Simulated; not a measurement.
# GaH− (quartet): one geometry, many settings at distance Ga1–H2 = 2.263 Å

What do other methods and options give for GaH− (quartet) at this geometry, and how long do they take?

The runs use an electronic-structure code, Gaussian basis; the settings change from run to run.

16 further runs of the same task are left out: 1 for a known fault of the program, 12 that didn't finish, 3 set aside as unsound or not needed. Runs told in other sessions of the task aren't counted.

## 1. The geometry

The geometry derives from a PBE0/def2-TZVPD stationary point (not a proven minimum). One bond is set to the value named and the two fragments are kept rigid. No spin-orbit coupling is included. The filled d shell of Ga may be among the frozen orbitals whatever the setting's name suggests.

2 atoms, charge -1, spin multiplicity 4.

Atoms are counted from 1 here; the program's logs count them from 0.

No contacts short enough for the rule that draws bonds.

## 2. CCSDT(Q)/STO-3G

in.yaml

```yaml
crystal:
  periodic: [false, false, false]
  atoms:
    - {symbol: Ga, position_ang: [0.000000, 0.000000, 0.000000]}
    - {symbol: H, position_ang: [0.000000, 0.000000, 2.263000]}
basis:
  gaussian: {orbitals: STO-3G}
total_charge: -1
magnetization: {spin_polarized: true, initial_magnetization: 3}
hamiltonian: {xc: {name: PBE0}}
correlation: {method: ccsdt_q, electrons: valence}
```

Started as:

```
dft run in.yaml --threads 1 --pin off --events-out ev --progress --plain --max-ram 2393MiB
```

The program printed:

```text
Functional definition: PBE0
  name "PBE0"
  cite "Adamo & Barone, J. Chem. Phys. 110, 6158 (1999) doi:10.1063/1.478522"
  cite "Perdew, Burke & Ernzerhof, Phys. Rev. Lett. 77, 3865 (1996) doi:10.1103/PhysRevLett.77.3865"
  parent pbe
  parameter a = 0.25
  parameter kappa = 0.804
  parameter beta = 0.06672455060314922
  exchange = (1 - a)*pbe_x(kappa = kappa, mu = beta*pi^2/3) + a*exact_x
  correlation = pbe_c(beta = beta)
203 factors; integrals over basis functions are off by at most 6.3e-8 eV
mean field evaluation 1: about -51572.1746 eV, gradient 1.3e1 eV
mean field evaluation 2: about -51572.1813 eV, gradient 1.3e1 eV
mean field evaluation 4: about -51740.0972 eV, gradient 2.6e1 eV
mean field evaluation 8: about -51741.9434 eV, gradient 2.5e1 eV
mean field evaluation 16: about -51767.1635 eV, gradient 2.8e-2 eV
mean field evaluation 32: about -51767.2076 eV, gradient 2.9e-1 eV
mean field evaluation 64: about -51767.2198 eV, gradient 2.2e-1 eV
mean field evaluation 96: about -51767.1635 eV, gradient 1.8e-3 eV
mean field evaluation 128: about -51767.2252 eV, gradient 1.6e-2 eV
mean field evaluation 160: about -51755.8699 eV, gradient 1.3e1 eV
mean field -51767.22525720 eV, -1902.4104391167 hartree, gradient 2.0e-6 eV, S^2 3.790920; 9 other end points of the search recorded, 0 dependent functions left out
9 core orbitals not correlated: weight in the atoms' cores, before any rotation towards them, 0.999 or more for the frozen orbitals, at most 0.001 for the correlated occupied ones
reference -51738.64979641 eV, -1901.3603103016 hartree; 9, 6 occupied and 1, 4 virtual orbitals, 203 factors
second order -0.66906164 eV of doubles, -0.06897225 eV of singles
cycle   1  -0.99351069 eV  change   -2.5e-1 eV  update   6.4e-2
cycle   2  -1.16948990 eV  change   -1.8e-1 eV  update   3.3e-2
cycle   3  -1.18572284 eV  change   -1.6e-2 eV  update   1.2e-2
cycle   4  -1.20899691 eV  change   -2.3e-2 eV  update   9.3e-3
cycle   5  -1.21401425 eV  change   -5.0e-3 eV  update   4.6e-3
cycle   6  -1.21599230 eV  change   -2.0e-3 eV  update   2.5e-3
cycle   7  -1.21892723 eV  change   -2.9e-3 eV  update   1.6e-3
cycle   8  -1.21829190 eV  change    6.4e-4 eV  update   1.3e-3
cycle   9  -1.21870826 eV  change   -4.2e-4 eV  update   1.2e-3
cycle  10  -1.21899391 eV  change   -2.9e-4 eV  update   1.3e-3
cycle  11  -1.21942672 eV  change   -4.3e-4 eV  update   1.1e-3
cycle  12  -1.21986483 eV  change   -4.4e-4 eV  update   1.1e-3
cycle  13  -1.21992694 eV  change   -6.2e-5 eV  update   1.0e-3
cycle  14  -1.22045600 eV  change   -5.3e-4 eV  update   1.0e-3
cycle  15  -1.22204671 eV  change   -1.6e-3 eV  update   1.2e-3
cycle  16  -1.22435764 eV  change   -2.3e-3 eV  update   9.1e-4
cycle  17  -1.22585845 eV  change   -1.5e-3 eV  update   8.8e-4
cycle  18  -1.22767096 eV  change   -1.8e-3 eV  update   8.7e-4
cycle  19  -1.22966573 eV  change   -2.0e-3 eV  update   1.3e-3
cycle  20  -1.23211055 eV  change   -2.4e-3 eV  update   1.2e-3
cycle  21  -1.23385161 eV  change   -1.7e-3 eV  update   8.1e-4
cycle  22  -1.23456079 eV  change   -7.1e-4 eV  update   6.4e-4
cycle  23  -1.23488865 eV  change   -3.3e-4 eV  update   4.1e-4
cycle  24  -1.23527931 eV  change   -3.9e-4 eV  update   3.7e-4
cycle  25  -1.23543526 eV  change   -1.6e-4 eV  update   1.8e-4
cycle  26  -1.23554960 eV  change   -1.1e-4 eV  update   1.4e-4
cycle  27  -1.23555097 eV  change   -1.4e-6 eV  update   1.3e-4
cycle  28  -1.23554856 eV  change    2.4e-6 eV  update   6.7e-5
cycle  29  -1.23553416 eV  change    1.4e-5 eV  update   6.8e-5
cycle  30  -1.23553152 eV  change    2.6e-6 eV  update   6.1e-5
cycle  31  -1.23552729 eV  change    4.2e-6 eV  update   5.5e-5
cycle  32  -1.23550434 eV  change    2.3e-5 eV  update   4.1e-5
cycle  33  -1.23547193 eV  change    3.2e-5 eV  update   4.3e-5
cycle  34  -1.23544149 eV  change    3.0e-5 eV  update   3.5e-5
cycle  35  -1.23542314 eV  change    1.8e-5 eV  update   2.3e-5
cycle  36  -1.23540920 eV  change    1.4e-5 eV  update   2.4e-5
cycle  37  -1.23539736 eV  change    1.2e-5 eV  update   1.5e-5
cycle  38  -1.23537645 eV  change    2.1e-5 eV  update   1.7e-5
cycle  39  -1.23535515 eV  change    2.1e-5 eV  update   1.6e-5
cycle  40  -1.23533228 eV  change    2.3e-5 eV  update   1.3e-5
cycle  41  -1.23531816 eV  change    1.4e-5 eV  update   1.1e-5
cycle  42  -1.23530754 eV  change    1.1e-5 eV  update   9.6e-6
cycle  43  -1.23530324 eV  change    4.3e-6 eV  update   9.1e-6
cycle  44  -1.23529788 eV  change    5.4e-6 eV  update   5.8e-6
cycle  45  -1.23529308 eV  change    4.8e-6 eV  update   3.0e-6
cycle  46  -1.23529081 eV  change    2.3e-6 eV  update   2.7e-6
cycle  47  -1.23528976 eV  change    1.0e-6 eV  update   2.3e-6
cycle  48  -1.23528691 eV  change    2.9e-6 eV  update   1.2e-6
cycle  49  -1.23528927 eV  change   -2.4e-6 eV  update   1.5e-6
cycle  50  -1.23528925 eV  change    2.2e-8 eV  update   2.6e-7
perturbative correction -0.00007454 eV, -0.0000027393 hartree
Total energy: -51739.88516019 eV, -1901.4057090833 hartree
```

Wall time 8 s (1 thread of Arm Neoverse V1, shared host).

From the report: ⟨S²⟩ of the determinant 3.791 (pure quartet: 3.75); correlation -1.2354 eV; T1 0.089; largest double amplitude 0.22. The orbitals are Kohn-Sham ones, so correlation energy and T1 don't compare with those on Hartree-Fock orbitals.

## 3. CISDT/cc-pVDZ

in.yaml

```yaml
crystal:
  periodic: [false, false, false]
  atoms:
    - {symbol: Ga, position_ang: [0.000000, 0.000000, 0.000000]}
    - {symbol: H, position_ang: [0.000000, 0.000000, 2.263000]}
basis:
  gaussian: {orbitals: cc-pVDZ}
total_charge: -1
magnetization: {spin_polarized: false, initial_magnetization: 3}
hamiltonian: {pseudopotentials: {relativity: scalar}}
correlation: {active_space: {ras: {orbitals: [1, 3, 14], electrons: 5, max_holes: 3, max_particles: 3}, fixed_orbitals: true}}
output: {forces: true}
```

Same command.

The program printed, shortened:

```text
Functional definition: HF
  name "HF"
  cite "Fock, Z. Phys. 61, 126 (1930) doi:10.1007/BF01340294"
  parent pbe
[...]
366 factors; integrals over basis functions are off by at most 1.4e-3 eV
[...]
mean field -52755.03789601 eV, -1938.7118840295 hartree, gradient 1.8e-6 eV, S^2 3.750000; 2 other end points of the search recorded, 0 dependent functions left out
reference -52755.03789601 eV, -1938.7118840295 hartree; 18, 15 occupied and 14, 17 virtual orbitals, 366 factors
state -52756.89260363 eV, -1938.7800432772 hartree
[...]
Total energy: -52756.89260363 eV, -1938.7800432772 hartree
Relativity: scalar
Atom 0 at     0.000000     0.000000     0.000000 Å, force    -0.000000     0.000000     1.142116 eV/Å
Atom 1 at     0.000000     0.000000     2.263000 Å, force     0.000000    -0.000000    -1.142116 eV/Å
Dipole moment:     0.000000    -0.000000    -0.163641 e Å
```

It took 1.4 s on 1 thread of Arm Neoverse V1, shared host.

From the report: 4,235 determinants.

## 4. CCSD(T) on ROHF/aug-cc-pVDZ

in.yaml

```yaml
crystal:
  periodic: [false, false, false]
  atoms:
    - {symbol: Ga, position_ang: [0.000000, 0.000000, 0.000000]}
    - {symbol: H, position_ang: [0.000000, 0.000000, 2.263000]}
basis:
  gaussian: {orbitals: aug-cc-pVDZ, fitting: {mean_field: def2-universal-jkfit}}
total_charge: -1
magnetization: {spin_polarized: false, initial_magnetization: 3}
correlation: {method: ccsd_t, electrons: valence}
output: {forces: true}
```

Same command.

The program printed, shortened:

```text
Functional definition: HF
  name "HF"
  cite "Fock, Z. Phys. 61, 126 (1930) doi:10.1007/BF01340294"
  parent pbe
[...]
284 factors; integrals over basis functions are off by at most 5.5e-1 eV
[...]
mean field -52346.25699816 eV, -1923.6894631152 hartree, gradient 2.1e-6 eV, S^2 3.750000; 17 other end points of the search recorded, 0 dependent functions left out
[...]
determinant -52346.25699816 eV, -1923.6894631152 hartree, with singles and doubles -52348.70566680 eV, -1923.7794500278 hartree
determinant -52345.47446315 eV, -1923.6607054839 hartree, with singles and doubles -52347.68989841 eV, -1923.7421212280 hartree
determinant -52344.88860541 eV, -1923.6391756092 hartree, with singles and doubles -52347.05143770 eV, -1923.7186582296 hartree
determinant -52344.81844310 eV, -1923.6365971917 hartree, with singles and doubles -52346.94746143 eV, -1923.7148371722 hartree
[...]
determinant -52342.97773754 eV, -1923.5689525100 hartree, with singles and doubles -52346.16291511 eV, -1923.6860056267 hartree
9 core orbitals not correlated: weight in the atoms' cores, before any rotation towards them, 1.000 or more for the frozen orbitals, at most 0.000 for the correlated occupied ones
reference -52346.25699816 eV, -1923.6894631152 hartree; 9, 6 occupied and 27, 30 virtual orbitals, 284 factors
second order -1.80040597 eV of doubles, -0.07760163 eV of singles
cycle   1  -2.44905393 eV  change   -3.9e-4 eV  update   2.5e-3
[...]
cycle  13  -2.45238562 eV  change    2.1e-7 eV  update   2.8e-7
perturbative correction -0.10894638 eV, -0.0040037057 hartree
[...]
Total energy: -52348.81833017 eV, -1923.7835903302 hartree
Atom 0 at     0.000000     0.000000     0.000000 Å, force    -0.000000    -0.000000     1.066900 eV/Å
Atom 1 at     0.000000     0.000000     2.263000 Å, force     0.000000     0.000000    -1.066900 eV/Å
Dipole moment:    -0.000000    -0.000000    -0.148376 e Å
```

It took 11 s on 1 thread of Arm Neoverse V1, shared host.

From the report: correlation -2.5613 eV; T1 0.042; largest double amplitude 0.08.

## 5. CCSD on UHF/aug-cc-pVDZ

in.yaml

```yaml
crystal:
  periodic: [false, false, false]
  atoms:
    - {symbol: Ga, position_ang: [0.000000, 0.000000, 0.000000]}
    - {symbol: H, position_ang: [0.000000, 0.000000, 2.263000]}
basis:
  gaussian: {orbitals: aug-cc-pVDZ}
total_charge: -1
magnetization: {spin_polarized: true, initial_magnetization: 3}
correlation: {method: ccsd, electrons: outside_noble_gas}
```

The command is unchanged.

The program printed, shortened:

```text
Functional definition: HF
  name "HF"
  cite "Fock, Z. Phys. 61, 126 (1930) doi:10.1007/BF01340294"
  parent pbe
[...]
493 factors; integrals over basis functions are off by at most 5.9e-4 eV
[...]
mean field -52346.46719978 eV, -1923.6971878821 hartree, gradient 2.9e-6 eV, S^2 3.822030; 16 other end points of the search recorded, 0 dependent functions left out
determinant -52346.46719978 eV, -1923.6971878821 hartree, with singles and doubles -52348.21875528 eV, -1923.7615563593 hartree
determinant -52345.61966036 eV, -1923.6660413828 hartree, with singles and doubles -52347.19073403 eV, -1923.7237772754 hartree
determinant -52345.02736842 eV, -1923.6442750555 hartree, with singles and doubles -52346.45835626 eV, -1923.6968628887 hartree
determinant -52344.99943855 eV, -1923.6432486519 hartree, with singles and doubles -52346.57071547 eV, -1923.7009920133 hartree
determinant -52344.68711106 eV, -1923.6317708282 hartree, with singles and doubles -52346.33352319 eV, -1923.6922753581 hartree
determinant -52343.96078311 eV, -1923.6050787684 hartree, with singles and doubles -52345.42188305 eV, -1923.6587732006 hartree
determinant -52343.46866666 eV, -1923.5869938224 hartree, with singles and doubles -52345.03338053 eV, -1923.6444959966 hartree
determinant -52343.24928296 eV, -1923.5789316200 hartree, with singles and doubles -52345.72327176 eV, -1923.6698490315 hartree
14 core orbitals not correlated: weight in the atoms' cores, before any rotation towards them, 1.000 or more for the frozen orbitals, at most 0.000 for the correlated occupied ones
reference -52346.46719978 eV, -1923.6971878821 hartree; 4, 1 occupied and 27, 30 virtual orbitals, 493 factors
second order -1.19720686 eV of doubles, -0.00000000 eV of singles
cycle   1  -1.75304256 eV  change   -1.5e-3 eV  update   2.7e-3
[...]
cycle   8  -1.75742157 eV  change   -1.6e-6 eV  update   3.2e-6
Total energy: -52348.22462135 eV, -1923.7617719336 hartree
```

Wall time 6.5 s (1 thread of Arm Neoverse V1, shared host).

From the report: ⟨S²⟩ of the determinant 3.822 (pure quartet: 3.75); correlation -1.7574 eV; T1 0.039; largest double amplitude 0.08.

## 6. All runs side by side

Where basis and cores are those of an earlier FCI/aug-cc-pVDZ run (-52348.3118 eV), and the records show the same count of frozen orbitals and kind of state, the miss against it is given; a blank cell means that this couldn't be shown.

| level | correlated | functions | energy (eV) | from FCI (meV) | time |
| --- | --- | --- | --- | --- | --- |
| CCSDT(Q)/STO-3G (on PBE0 orbitals) | valence | 19 | -51739.8852 |  | 8 s |
| CISDT/cc-pVDZ (relativity set) | outside noble gas | 32 | -52756.8926 |  | 1.4 s |
| CCSD(T) on ROHF/aug-cc-pVDZ | valence | 45 | -52348.8183 |  | 11 s |
| CCSD on UHF/aug-cc-pVDZ | outside noble gas | 45 | -52348.2246 | 87.2 | 6.5 s |

## 7. Summary of results

| quantity | value |
| --- | --- |
| runs | 4 |
| quickest | CISDT/cc-pVDZ (relativity set), 1.4 s |
| slowest | CCSD(T) on ROHF/aug-cc-pVDZ, 11 s |

**Reading.** Total energies in different bases, with other cores or another treatment of relativity can't be set against each other. «valence» and «outside noble gas» are the program's key words; the logs give how many orbitals each freezes, and for Ga to Kr the 3d shell needn't follow the word's plain sense. CCSD(T) on ROHF/aug-cc-pVDZ took 8 times as long as CISDT/cc-pVDZ (relativity set); the jobs differ in more than the method.
